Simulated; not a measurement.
# VMoS4: what a guessed cell relaxes into, part 2 of 2

Aim: relax a trial structure of VMoS4 and see where it ends.

DFT PBE, scalar-relativistic, plane waves, PAW. The steps go on from the part before.

### 4 Final relaxation

The end of the coarse run is made exact in the group found at a tolerance of 0.06 Å and reduced to its primitive cell.

The input, input.yaml:

```yaml
crystal:
  lattice:
    - [3.1969717641, 0.0, 0.0]
    - [-1.5984858821, 2.7686587629, 0.0]
    - [0.0, 0.0, 13.3296038357]
  atoms:
    - { symbol: V, position: [0.0, 0.0, 0.0], spin: 0.61 }
    - { symbol: Mo, position: [0.0, 0.0, 0.5] }
    - { symbol: S, position: [0.6666666667, 0.3333333333, 0.3817356884] }
    - { symbol: S, position: [0.6666666667, 0.3333333333, 0.8901287616] }
    - { symbol: S, position: [0.3333333333, 0.6666666667, 0.1098712384] }
    - { symbol: S, position: [0.3333333333, 0.6666666667, 0.6182643116] }
basis:
  ecutwfc: 420
kpoints:
  mp_grid: { grid: [12, 12, 4] }
hamiltonian:
  xc: pbe
scf:
  occupations: { method: gaussian, width: 0.1 }
output:
  forces: true
  stress: true
  eigenvalues: true
  populations: true
magnetization:
  spin_polarized: true
relax:
  adjacent_minimum: "off"
  f_tol: 0.01
  max_steps: 80
  cell: { stress_tol: 0.05 }
```

Command:

```bash
> dft run input.yaml --threads 1 --pin off --max-ram 2560MiB --backend cpu --events-out ev --progress --plain --runs-dir out
```

The program printed:

```text
Warning: RAYON_NUM_THREADS=1 ignored (pool sized by the plan → 1); use --threads N
Engine: dft, x86_64-unknown-linux-gnu
Pseudopotentials: kind: paw
Pseudopotential: V, paw, valence charge 13, recommended cutoff 420 eV (normal), V.paw
Pseudopotential: Mo, paw, valence charge 14, recommended cutoff 420 eV (normal), Mo.paw
Pseudopotential: S, paw, valence charge 6, recommended cutoff 420 eV (normal), S.paw
Functional definition: PBE
  parameter kappa = 0.804
  parameter beta = 0.06672455060314922
  exchange = pbe_x(kappa = kappa, mu = beta*pi^2/3)
  correlation = pbe_c(beta = beta)
Crystal: 6 atoms, lattice volume = 117.985 Å³
Basis set: ecut = 420 eV, 2337 PW (Γ), exchange–correlation on 48×48×180 points (8 copies of the dense FFT grid, shifted against one another)
Bands: 32, of which v1, the nominal top of the filled ones, is band 26 counted from 1 (25 counted from 0)
Symmetry: 12 space group operations
Space group: P-3m1 (ITA 164), of the structure as read, at distance tolerance 4.9e-5 Å
Magnetic group: BNS 164.85 (UNI 1315), of the structure as read, at distance tolerance 4.9e-5 Å
k-points: 69 of 576
Non-local potential: V, projectors of the file, l = 0: 3, l = 1: 2, l = 2: 3, l = 3: 1
Non-local potential: Mo, projectors of the file, l = 0: 3, l = 1: 2, l = 2: 2, l = 3: 1
Non-local potential: S, projectors of the file, l = 0: 2, l = 1: 2, l = 2: 2
PAW form: soft (Blöchl's): semilocal exchange-correlation on the pseudo side does not see the compensation charge
PAW one-centre angular grid: V, 590 points (default); XC on 64 Gauss nodes
PAW one-centre angular grid: Mo, 590 points (default); XC on 64 Gauss nodes
PAW one-centre angular grid: S, 110 points (default); XC on 64 Gauss nodes
Starting moments: Σ|m| = 0.61 μB on 1 of 6 sites
Initial wavefunctions: pseudopotential atomic-orbital guess
Functional: x = pbe(κ = 0.804, μ = 0.2195149727645171), c = pbe(β = 0.06672455060314922)
SCF iter   1: F=—  HF=-11485.272331 eV  |F-HF|=—  |Δ(HF+E_count)|=         —  Δρ=5.40e-2 (↑5.40e-2 ↓5.37e-2)  dr2=8.87e1  dr2_m=8.66e-3  M=0.607 μB ∫|m|=0.614 μB  β_m=0.30  ethr=3.10e-3  ⟨swp⟩=6.5  Hψ=19225  notcnv=0
Mixer restart at iter 1: flushing history
preconditioner: auto → Kerker (q_TF=auto, 2.372 Å⁻¹)  [metal: Δε(μ)=0.003 eV  Ē_g=7.924 eV  σ=0.100 eV  W_gap=0.02  n_scr=28 (ndim 8)  ℏωp=20.2 eV  f_vac=0.053  D(μ)=4.35/eV (n_scr^D=40)]
spin=Collinear: Kerker preconditioning applied to the charge; magnetization (m = ρ↑ − ρ↓) channel mixes plain (no charge-response kernel on spin).
SCF iter   2: F=—  HF=-11482.495004 eV  |F-HF|=—  |Δ(HF+E_count)|=    2.78e0  Δρ=2.59e-2 (↑2.36e-2 ↓2.59e-2)  dr2=2.60e1  dr2_m=1.96e-2  M=0.367 μB ∫|m|=0.483 μB  β_m=0.41  ethr=3.10e-3  ⟨swp⟩=3.0  Hψ=9534  notcnv=0  defer=168
SCF iter   3: F=—  HF=-11481.677747 eV  |F-HF|=—  |Δ(HF+E_count)|=   8.17e-1  Δρ=1.17e-2 (↑1.12e-2 ↓1.17e-2)  dr2=4.01e0  dr2_m=2.68e-3  M=0.375 μB ∫|m|=0.503 μB  β_m=0.65  ethr=3.10e-3  ⟨swp⟩=3.0  Hψ=8513  notcnv=0  defer=147
SCF iter   4: F=—  HF=-11481.263817 eV  |F-HF|=—  |Δ(HF+E_count)|=   4.14e-1  Δρ=1.32e-2 (↑1.32e-2 ↓1.21e-2)  dr2=2.79e0  dr2_m=2.33e-3  M=0.410 μB ∫|m|=0.538 μB  β_m=0.54  ethr=3.10e-3  ⟨swp⟩=2.8  Hψ=7719  notcnv=0  defer=243
SCF iter   5: F=—  HF=-11481.092659 eV  |F-HF|=—  |Δ(HF+E_count)|=   1.71e-1  Δρ=4.69e-3 (↑4.69e-3 ↓4.66e-3)  dr2=7.39e-1  dr2_m=2.73e-4  M=0.404 μB ∫|m|=0.537 μB  β_m=0.77  ethr=3.10e-3  ⟨swp⟩=2.3  Hψ=6451  notcnv=0  defer=245
SCF iter   6: F=—  HF=-11481.111868 eV  |F-HF|=—  |Δ(HF+E_count)|=   1.92e-2  Δρ=4.47e-3 (↑4.47e-3 ↓3.92e-3)  dr2=4.00e-1  dr2_m=1.88e-4  M=0.372 μB ∫|m|=0.523 μB  β_m=0.88  ethr=1.45e-3  ⟨swp⟩=2.5  Hψ=5560  notcnv=0  defer=216
SCF iter   7: F=—  HF=-11481.136972 eV  |F-HF|=—  |Δ(HF+E_count)|=         —  Δρ=2.11e-3 (↑2.10e-3 ↓2.11e-3)  dr2=9.24e-2  dr2_m=1.31e-3  M=0.317 μB ∫|m|=0.461 μB  β_m=0.88  ethr=7.84e-4  ⟨swp⟩=2.5  Hψ=6131  notcnv=0  defer=194
SCF iter   8: F=—  HF=-11481.135339 eV  |F-HF|=—  |Δ(HF+E_count)|=   1.63e-3  Δρ=1.48e-3 (↑1.48e-3 ↓1.37e-3)  dr2=3.58e-2  dr2_m=8.61e-4  M=0.285 μB ∫|m|=0.419 μB  β_m=0.84  ethr=1.81e-4  ⟨swp⟩=1.2  Hψ=4727  notcnv=0  defer=193
SCF iter   9: F=—  HF=-11481.134657 eV  |F-HF|=—  |Δ(HF+E_count)|=   6.82e-4  Δρ=7.95e-4 (↑7.95e-4 ↓6.72e-4)  dr2=1.49e-3  dr2_m=4.97e-4  M=0.248 μB ∫|m|=0.362 μB  β_m=0.95  ethr=7.02e-5  ⟨swp⟩=1.8  Hψ=4809  notcnv=0  defer=194
SCF iter  10: F=—  HF=-11481.134991 eV  |F-HF|=—  |Δ(HF+E_count)|=   3.35e-4  Δρ=8.37e-4 (↑8.37e-4 ↓3.57e-4)  dr2=2.05e-3  dr2_m=1.96e-4  M=0.205 μB ∫|m|=0.296 μB  β_m=0.95  ethr=2.92e-6  ⟨swp⟩=2.1  Hψ=6548  notcnv=0  defer=194
SCF iter  11: F=—  HF=-11481.134825 eV  |F-HF|=—  |Δ(HF+E_count)|=   1.66e-4  Δρ=6.90e-4 (↑4.64e-4 ↓6.90e-4)  dr2=2.12e-3  dr2_m=2.39e-5  M=0.155 μB ∫|m|=0.222 μB  β_m=0.94  ethr=2.92e-6  ⟨swp⟩=2.3  Hψ=8276  notcnv=0  defer=194
SCF iter  12: F=—  HF=-11481.135091 eV  |F-HF|=—  |Δ(HF+E_count)|=   2.66e-4  Δρ=2.23e-4 (↑1.36e-4 ↓2.23e-4)  dr2=7.76e-4  dr2_m=2.04e-5  M=0.138 μB ∫|m|=0.198 μB  β_m=0.81  ethr=2.92e-6  ⟨swp⟩=2.0  Hψ=6144  notcnv=0  defer=194
SCF iter  13: F=—  HF=-11481.135148 eV  |F-HF|=—  |Δ(HF+E_count)|=   5.68e-5  Δρ=1.90e-4 (↑1.26e-4 ↓1.90e-4)  dr2=1.05e-3  dr2_m=3.76e-6  M=0.105 μB ∫|m|=0.151 μB  β_m=0.82  ethr=1.52e-6  ⟨swp⟩=2.0  Hψ=5919  notcnv=0  defer=194
SCF iter  14: F=—  HF=-11481.135134 eV  |F-HF|=—  |Δ(HF+E_count)|=   1.41e-5  Δρ=5.73e-5 (↑4.52e-5 ↓5.73e-5)  dr2=7.37e-5  dr2_m=6.33e-7  M=0.077 μB ∫|m|=0.111 μB  β_m=0.91  ethr=1.52e-6  ⟨swp⟩=2.0  Hψ=5601  notcnv=0  defer=194
SCF iter  15: F=—  HF=-11481.135136 eV  |F-HF|=—  |Δ(HF+E_count)|=   2.79e-6  Δρ=4.03e-5 (↑2.19e-5 ↓4.03e-5)  dr2=1.18e-5  dr2_m=2.27e-7  M=0.067 μB ∫|m|=0.096 μB  β_m=0.95  ethr=1.45e-7  ⟨swp⟩=2.0  Hψ=6169  notcnv=0  defer=194
SCF iter  16: F=—  HF=-11481.135141 eV  |F-HF|=—  |Δ(HF+E_count)|=   4.92e-6  Δρ=2.65e-5 (↑2.65e-5 ↓8.74e-6)  dr2=2.37e-6  dr2_m=1.62e-7  M=0.054 μB ∫|m|=0.078 μB  β_m=0.98  ethr=2.32e-8  ⟨swp⟩=2.3  Hψ=8199  notcnv=0  defer=194
SCF iter  17: F=—  HF=-11481.135142 eV  |F-HF|=—  |Δ(HF+E_count)|=   9.83e-7  Δρ=1.62e-5 (↑1.62e-5 ↓7.67e-6)  dr2=3.19e-7  dr2_m=1.42e-7  M=0.049 μB ∫|m|=0.070 μB  β_m=0.99  ethr=4.64e-9  ⟨swp⟩=2.3  Hψ=7905  notcnv=0  defer=194
SCF iter  18: F=—  HF=-11481.135143 eV  |F-HF|=—  |Δ(HF+E_count)|=   7.04e-7  Δρ=9.37e-6 (↑9.37e-6 ↓7.23e-6)  dr2=5.44e-8  dr2_m=7.01e-8  M=0.041 μB ∫|m|=0.059 μB  β_m=0.71  ethr=6.25e-10  ⟨swp⟩=3.0  Hψ=9833  notcnv=0  defer=194
SCF iter  19: F=—  HF=-11481.135144 eV  |F-HF|=—  |Δ(HF+E_count)|=   5.46e-7  Δρ=5.13e-6 (↑4.87e-6 ↓5.13e-6)  dr2=6.60e-8  dr2_m=2.33e-8  M=0.032 μB ∫|m|=0.046 μB  β_m=0.78  ethr=1.07e-10  ⟨swp⟩=4.0  Hψ=12287  notcnv=0  defer=194
SCF iter  20: F=—  HF=-11481.135144 eV  |F-HF|=—  |Δ(HF+E_count)|=   3.78e-7  Δρ=4.59e-6 (↑4.59e-6 ↓1.54e-6)  dr2=6.29e-8  dr2_m=7.11e-9  M=0.021 μB ∫|m|=0.030 μB  β_m=0.89  ethr=1.07e-10  ⟨swp⟩=4.0  Hψ=12743  notcnv=0  defer=194
SCF iter  21: F=—  HF=-11481.135144 eV  |F-HF|=—  |Δ(HF+E_count)|=   2.05e-7  Δρ=1.38e-6 (↑1.38e-6 ↓1.35e-6)  dr2=2.52e-8  dr2_m=6.04e-10  M=0.008 μB ∫|m|=0.012 μB  β_m=0.92  ethr=1.07e-10  ⟨swp⟩=4.0  Hψ=12929  notcnv=0  defer=194
SCF iter  22: F=—  HF=-11481.135144 eV  |F-HF|=—  |Δ(HF+E_count)|=   3.37e-8  Δρ=7.95e-7 (↑5.70e-7 ↓7.95e-7)  dr2=1.69e-9  dr2_m=1.14e-10  M=0.003 μB ∫|m|=0.004 μB  β_m=0.96  ethr=4.95e-11  ⟨swp⟩=3.9  Hψ=10870  notcnv=0  defer=194
SCF iter  23: F=-11481.135144 eV  HF=-11481.135144 eV  |F-HF|=7.60e-9  |Δ(HF+E_count)|=   6.00e-9  Δρ=5.95e-7 (↑5.95e-7 ↓4.67e-7)  dr2=7.97e-9  dr2_m=6.37e-12  M=0.001 μB ∫|m|=0.001 μB  ethr=3.32e-12  ⟨swp⟩=7.0  Hψ=22555  notcnv=0
the search or the solves at the SCF's close seem to have found levels that the self-consistency loop had missed (the run counts 1). By its estimate they hold under 1e-12 electrons; where the run keeps them, the occupations were computed again with them
SCF 1 converged in 23 iterations: F = -11481.135144 eV  dr2 = 7.97e-9
relax step   1: F+E_penalty+E_count = -11481.13514419 eV  Δ(F+E_penalty+E_count) = +0.000e0 eV  max|allowed force component| = 6.259e-2 eV/Å  Δτ_max = 0.0000 Å  P = -0.140 GPa  Ω = 117.985 Å³  (23 SCF iters, dr2 threshold 1.00e-7 eV, accepted)
[... from here on, the SCF cycles and remarks between the steps are left out ...]
relax step   2: F+E_penalty+E_count = -11481.13616611 eV  Δ(F+E_penalty+E_count) = -1.022e-3 eV  max|allowed force component| = 3.531e-2 eV/Å  Δτ_max = 0.0074 Å  P = -0.010 GPa  Ω = 117.466 Å³  energy of the carried Pulay correction = +6.300e-5 eV  (12 SCF iters, dr2 threshold 2.45e-7 eV, accepted)
relax step   3: F+E_penalty+E_count = -11481.13643758 eV  Δ(F+E_penalty+E_count) = -2.715e-4 eV  max|allowed force component| = 5.202e-3 eV/Å  Δτ_max = 0.0063 Å  P = +0.027 GPa  Ω = 117.888 Å³  energy of the carried Pulay correction = +1.173e-5 eV  (11 SCF iters, dr2 threshold 7.79e-8 eV, accepted)
relax step   4: F+E_penalty+E_count = -11481.13652376 eV  Δ(F+E_penalty+E_count) = -8.618e-5 eV  max|allowed force component| = 1.025e-2 eV/Å  Δτ_max = 0.0051 Å  P = +0.038 GPa  Ω = 118.252 Å³  energy of the carried Pulay correction = -3.236e-5 eV  (19 SCF iters, dr2 threshold 1.14e-8 eV, accepted)
relax step   5: F+E_penalty+E_count = -11481.13662810 eV  Δ(F+E_penalty+E_count) = -1.043e-4 eV  max|allowed force component| = 2.747e-3 eV/Å  Δτ_max = 0.0073 Å  P = +0.003 GPa  Ω = 118.805 Å³  energy of the carried Pulay correction = -9.901e-5 eV  (18 SCF iters, dr2 threshold 2.66e-8 eV, accepted)
relax step   6: F+E_penalty+E_count = -11481.13662357 eV  Δ(F+E_penalty+E_count) = +4.533e-6 eV  max|allowed force component| = 1.092e-3 eV/Å  Δτ_max = 0.0098 Å  P = +0.009 GPa  Ω = 119.539 Å³  energy of the carried Pulay correction = -1.870e-4 eV  (25 SCF iters, accepted)
relax step   7: F+E_penalty+E_count = -11481.13683920 eV  Δ(F+E_penalty+E_count) = -2.156e-4 eV  max|allowed force component| = 1.022e-3 eV/Å  Δτ_max = 0.0000 Å  P = +0.011 GPa  Ω = 119.539 Å³  stress off target by 1.57e-2 GPa  SCF on the basis re-selected at this cell (its energy is not comparable with the rows above)  (12 SCF iters)
basis re-selected at this cell: Δ(F+E_penalty+E_count) = -2.156e-4 eV, ΔP = +0.002 GPa vs the last step (what re-selecting the basis moved, of the pressure what is left beyond the Pulay correction that the steps carried, after the strain that the cell walked since its last selection, with what the two solves' SCF thresholds leave and, on support functions, any second-order correction that the steps lacked; it is no measure of the basis error at this ecutwfc). The dense FFT grid was sized anew with the basis: this SCF ran on 24×24×96 points, the steps before it on 24×24×90, so part of this shift can come from that change (see relax.cell in the input reference). This SCF's stress stands 1.57e-2 GPa from its target on what of the cell is left free (relax.cell.stress_tol is 5.00e-2 GPa) and its largest allowed force component is 1.02e-3 eV/Å (relax.f_tol is 1.00e-2 eV/Å): within both
SCF converged after 12 iterations
Magnetization: -0.0000 μB (25.5000 up, 25.5000 down)
Absolute magnetization: 0.0000 μB (∫|ρ↑−ρ↓|, with the PAW one-centre terms)
Spin contamination: 0.0000 ħ² per cell (⟨S²⟩ above its minimum at these occupations)
Per-site moments (μB) at R_I (Å): [(-7.304289236814714e-6, 0.9703982515295136), (-1.460997131075203e-7, 1.0021542451654197), (-3.65126751586065e-8, 1.0021542451654208), (5.549442032942677e-7, 0.9703982515295139), (5.549442033149186e-7, 0.9703982515295136), (-3.651267514108492e-8, 1.0021542451654197)]
Free energy (F): -11481.136839 eV
Harris-Foulkes:  -11481.136839 eV  (|F-HF|=1.46e-11)
Internal energy: -11481.117124 eV  (E = F + TS)
E sigma→0 (E₀):  -11481.126982 eV
Entropy (-TS):   -0.019715 eV (-3.286 meV/atom)
Fermi energy:    8.281576 eV
--- Per-component energies (eV) ---
  E_band       = -472.956280
  E_kinetic    = 1203.339392
  E_local      = -5003.393947  (includes V_loc(G=0)·N_el)
  E_nonlocal   = 209.252219
  E_hartree    = 2110.476581
  E_xc         = -702.223084
  E_vxc        = -743.952730  (∫ρ·V_xc dr)
  E_paw        = -6713.704021  (= ΣΔE_a)
  E_vpaw       = -359.154767  (= ΣTr[D̂ρ^β])
  E_aug_tail   = 0.000308  (compensation charges beyond the density's cutoff)
  E_ewald      = -2584.864572
  E_smearing   = -0.019715  (= −TS)
  E_closure    = -0.000000  (closes the sum)
  Σ components = -11481.136839   (vs F -11481.136839, Δ=0.00e0)
--- Forces (eV/Å), atoms counted from 1 ---
  atom   1  V      0.00000000    -0.00000000     0.00000000
  atom   2  Mo     0.00000000     0.00000000     0.00000000
  atom   3  S     -0.00000000    -0.00000000    -0.00068178
  atom   4  S     -0.00000000     0.00000000    -0.00102160
  atom   5  S      0.00000000    -0.00000000     0.00102160
  atom   6  S      0.00000000     0.00000000     0.00068178
  max |Σ_I F_I| component: 4.63e-18 eV/Å
--- Stress (GPa, compression-positive) ---
        0.008395      -0.000000       0.000000
       -0.000000       0.008395      -0.000000
        0.000000      -0.000000       0.015693
  P = ⅓ Tr σ = 0.0108 GPa (0.108 kbar)
--- Band table (eV; the first three rows and the last of 138) ---
  k-point 0 ↑: bands = ["-56.4971", "-53.5199", "-30.3212", "-30.3212", "-30.2513", "-27.5593", "-27.4899", "-27.4899", "-6.5136", "-6.1234", "-5.3809", "-4.9098", "1.9189", "2.8844", "4.4622", "4.4622", "5.1400", "5.4864", "5.4864", "6.4383", "7.3639", "7.3840", "7.3840", "8.0799", "8.0799", "8.1514", "8.1514", "8.5591", "8.6927", "8.6927", "11.4752", "11.4752"]
[... 3 lines left out ...]
--- Relaxed structure (6 steps of the walk, 6 accepted, 1 SCFs on fresh bases) ---
  F+E_penalty+E_count = -11481.13683920 eV   max|allowed force component| = 1.022e-3 eV/Å   (the final SCF, on the basis selected at the relaxed cell)
  cell:  # Å, volume = 119.5388 Å³
    - [3.1881590895849032, 2.878785650716453e-11, -3.4244409989515056e-29]
    - [-1.594079544817383, 2.7610267628724006, 1.7128619356609295e-29]
    - [-1.4279943921195827e-28, 1.901754617087104e-32, 13.579948231308242]
  atoms:
    - { symbol: V, position: [-1.8985931070715463e-34, 4.7823764146131e-34, 0.0] }
    - { symbol: Mo, position: [-1.2964683451488429e-34, 5.506978901788069e-35, 0.5] }
    - { symbol: S, position: [0.6666666666666667, 0.33333333333333326, 0.38323839302305135] }
    - { symbol: S, position: [0.6666666666666667, 0.33333333333333326, 0.8921248644572793] }
    - { symbol: S, position: [0.33333333333333337, 0.6666666666666665, 0.10787513554272063] }
    - { symbol: S, position: [0.33333333333333337, 0.6666666666666665, 0.6167616069769484] }
--- Löwdin populations: 6 sites ---
  site symbol       q [e]    m [muB]
     0      V     12.3497    -0.0000
     1     Mo     13.6301    -0.0000
     2      S      6.0772    -0.0000
     3      S      6.2327     0.0000
     4      S      6.2327     0.0000
     5      S      6.0772    -0.0000
  spilling = 0.007849 (of n_electrons = 51.000000)
```

It took 9.1 min on 1 thread of Intel Xeon at 2.70GHz, shared host; peak memory 0.74 GiB.

Step by step:

| step | energy from step 1 (eV/cell) | largest force component (eV/Å) | pressure (GPa) | volume (Å³) |
| --- | --- | --- | --- | --- |
| 1 | 0.0000 | 0.0626 | -0.14 | 117.98 |
| 2 | -0.0010 | 0.0353 | -0.01 | 117.47 |
| 3 | -0.0013 | 0.0052 | 0.03 | 117.89 |
| 4 | -0.0014 | 0.0102 | 0.04 | 118.25 |
| 5 | -0.0015 | 0.0027 | 0.00 | 118.80 |
| 6 | -0.0015 | 0.0011 | 0.01 | 119.54 |
| 7 | -0.0017 | 0.0010 | 0.01 | 119.54 |

Step 1 is the start. Step 7 repeats the geometry before it on a plane-wave basis chosen anew for that cell, so its energy need not be comparable with the rows above.

|  | before | after | change |
| --- | --- | --- | --- |
| a (Å) | 3.197 | 3.188 | -0.3 % |
| b (Å) | 3.197 | 3.188 | -0.3 % |
| c (Å) | 13.330 | 13.580 | +1.9 % |
| volume (Å³/atom) | 19.66 | 19.92 | +1.3 % |
| shortest distance (Å) | 2.356 | 2.352 | -0.2 % |
| space group (0.01 Å) | P-3m1 | P-3m1 | same |

Forces and stress were held to the start's 12 operations: a distortion of lower symmetry was not tested.

By site:

| atom | Löwdin electrons |
| --- | --- |
| V1 | 12.35 |
| Mo2 | 13.63 |
| S3 | 6.08 |
| S4 | 6.23 |
| S5 | 6.23 |
| S6 | 6.08 |

The Löwdin counts miss 0.40 of the 51 electrons, which the atomic orbitals do not span, so they are no charges.

### 5 A further run, with the input changed

The input, input.yaml:

```yaml
crystal:
  lattice:
    - [3.1881590896, 0.0, 0.0]
    - [-1.5940795448, 2.7610267629, 0.0]
    - [0.0, 0.0, 13.5799482313]
  atoms:
    - { symbol: V, position: [0.0, 0.0, 0.0], spin: 0.61 }
    - { symbol: Mo, position: [0.0, 0.0, 0.5] }
    - { symbol: S, position: [0.6666666667, 0.3333333333, 0.383238393] }
    - { symbol: S, position: [0.6666666667, 0.3333333333, 0.8921248645] }
    - { symbol: S, position: [0.3333333333, 0.6666666667, 0.1078751355] }
    - { symbol: S, position: [0.3333333333, 0.6666666667, 0.616761607] }
basis:
  ecutwfc: 420
kpoints:
  mp_grid: { grid: [12, 12, 4] }
hamiltonian:
  xc: pbe
scf:
  occupations: { method: fermi_dirac, width: 0.3 }
  n_extra_bands: 0
  max_iter: 60
output:
  forces: true
  eigenvalues: true
  stress: true
magnetization:
  spin_polarized: true
```

Command:

```bash
> dft run input.yaml --threads 1 --pin off --max-ram 2560MiB --backend cpu --events-out ev --progress --plain --runs-dir out
```

The program printed:

```text
Error: inconsistent input (scf.n_extra_bands, scf.occupations.method): n_bands = 26 leaves no empty band above the 26 bands per channel that the deck's 51 electrons occupy, and the occupations search for the Fermi level (a smearing at a finite width, or tetrahedra): a level found among occupied bands alone can fill a metal as an insulator; raise scf.n_extra_bands until at least 27 bands are solved (omitted, it auto-derives to 35) (see scf.n_extra_bands in the input reference)
```

Run time: 0.12 s. Hardware: 1 thread of Intel Xeon at 2.70GHz, shared host; peak memory 0.086 GiB.

### 6 What went wrong

The program refused the input before any cycle. It says: «inconsistent input (scf.n_extra_bands, scf.occupations.method): n_bands = 26 leaves no empty band above the 26 bands per channel that the deck's 51 electrons occupy ...»

The suspect setting: scf.occupations.method is fermi_dirac; scf.occupations.width is 0.3; scf.n_extra_bands is 0. Too few bands are solved: occupations with a smearing or a moment need empty bands above the filled ones.


### 7 What came out

What follows sums up all 2 parts. Changes of volume or cell count from the first structure of part 1.

| quantity | value |
| --- | --- |
| symmetry at the end (tolerance 0.05 Å) | space group P-3m1 (No. 164) |
| conventional cell | a = 3.188 Å, b = 3.188 Å, c = 13.580 Å, α = 90.00°, β = 90.00°, γ = 120.00° |
| volume | 19.92 Å³/atom |
| energy over the elements | -0.74 eV/atom |
| gap on the mesh | none (metal) |

The space group P-3m1 (No. 164) is kept, and the volume per atom shrinks by 5.3 % from the first guess. It lies below the elements, which doesn't yet make it stable: competing phases were not computed in this session. No finished test with a distortion of lower symmetry is shown, so the end may be a saddle point. Layers here are held mostly by dispersion, which this level lacks, so their spacing and the stiffness across them are unreliable there. Other magnetic orders were not searched.
